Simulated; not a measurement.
**BiRh: structure and electronic properties**

Aim: for BiRh, relax cell and atoms, see whether it has a gap, which orbitals make up the states near it and how charge is shared and compare with the cell as listed.

Computed with an electronic-structure code (DFT r2SCAN, scalar-relativistic, plane waves, PAW, unless a step's input says otherwise).

## 1. The structure to begin with

It takes space group P6_3/mmc (No. 194, hexagonal). The conventional cell has a = 4.094 Å, b = 4.094 Å, c = 5.663 Å, α = 90.00°, β = 90.00°, γ = 120.00°. Bi (site symmetry -6m2) is surrounded by 6 Rh at 2.76 Å. Rh (site symmetry -3m) is surrounded by 6 Bi at 2.76 Å and 2 Rh at 2.83 Å.

As a file:

```
Bi Rh
1.0
     4.09400    0.00000    0.00000
    -2.04700    3.54551    0.00000
     0.00000    0.00000    5.66300
Bi Rh
2 2
Direct
  0.33333 0.66667 0.25000
  0.66667 0.33333 0.75000
  0.00000 0.00000 0.00000
  0.00000 0.00000 0.50000
```

The structure comes from the Crystallography Open Database.

(A quick probe on a coarse mesh, which set the mesh and smearing, is not shown.)

## 3. Full relaxation

input.yaml reads:

```yaml
crystal:
  lattice:
    - [4.0940008647, 0.0, 0.0]
    - [-2.0470004323, 3.5455087519, 0.0]
    - [0.0, 0.0, 5.663]
  atoms:
    - { symbol: Bi, position: [0.3333333333, 0.6666666667, 0.25] }
    - { symbol: Bi, position: [0.6666666667, 0.3333333333, 0.75] }
    - { symbol: Rh, position: [0.0, 0.0, 0.0] }
    - { symbol: Rh, position: [0.0, 0.0, 0.5] }
basis:
  ecutwfc: 500
kpoints:
  mp_grid: { grid: [12, 12, 8] }
hamiltonian:
  xc: r2scan
scf:
  occupations: { method: gaussian, width: 0.1 }
output:
  forces: true
  stress: true
  eigenvalues: true
relax:
  adjacent_minimum: "off"
  f_tol: 0.005
  max_steps: 80
  cell: { stress_tol: 0.05 }
```

Command:

```console
> dft run input.yaml --threads 1 --pin off --max-ram 2560MiB --backend cpu --events-out ev --progress --plain --runs-dir out
```

Further runs follow: static run: bands, density of states and charges; the cell as listed, for comparison.

What does the calculation give? Wanted: relaxed cell; volume; formation energy; gap; states at the Fermi level; Bader charges; listed cell.

As calculated:

| quantity | value |
| --- | --- |
| relaxed cell | a = 4.130 Å, b = 4.130 Å, c = 5.691 Å, α = 90.00°, β = 90.00°, γ = 120.00° |
| space group (0.01 Å) | P6_3/mmc (No. 194) |
| volume | 21.02 Å³/atom |
| formation energy (elements from runs with the same settings, not shown) | -0.19 eV/atom |
| gap | none (metal) |
| states at the Fermi level | 2.38 per eV per cell |
| Bader charges | Bi +0.46, Rh -0.46 e |
| listed cell | 4.3 meV/atom above the relaxed cell, 3.0 GPa, gap none (metal) |

**Reading.** Relaxation raised the volume by 2.3 %. Measured lattice constant a of BiRh: 4.087 Å (300 K; powder; “The Binary Bi-Rh Phase Diagram: Stable and Metastable Phases”, 2017, pmc:6956871). This calculation gives 4.130 Å (+1.0 %). Measured lattice constant c of BiRh: 5.669 Å (300 K; powder; “The Binary Bi-Rh Phase Diagram: This calculation gives 5.691 Å (+0.4 %). That is the cell relaxed with r2SCAN, without thermal expansion or zero-point motion. It comes out metallic. Of the projected weight within 0.25 eV of the Fermi level, the largest part is Rh 4d (55 %) and Bi 6p (36 %). Charge transfer between the atoms is moderate (Bader charges up to 0.5 e). Held at the listed cell, the crystal is under 3.0 GPa and lies 4.3 meV/atom higher. These runs have no spin-orbit coupling; with Bi it would split and shift bands.

**Sources of the measured values.**

“The Binary Bi-Rh Phase Diagram: Stable and Metastable Phases”, 2017, pmc:6956871 reports, for a powder of BiRh at 300 K: lattice constant a 4.087 ± 0.006 Å; lattice constant c 5.669 ± 0.008 Å.

Wall time of the runs with 4 atoms in the input: r2SCAN single point (3 runs), 11 s to 2.9 min each; r2SCAN cell relaxation, 4.1 min. They ran on one thread of Arm Neoverse V1. This isn't a like-for-like benchmark. The hosts were shared, and the program was a development build.
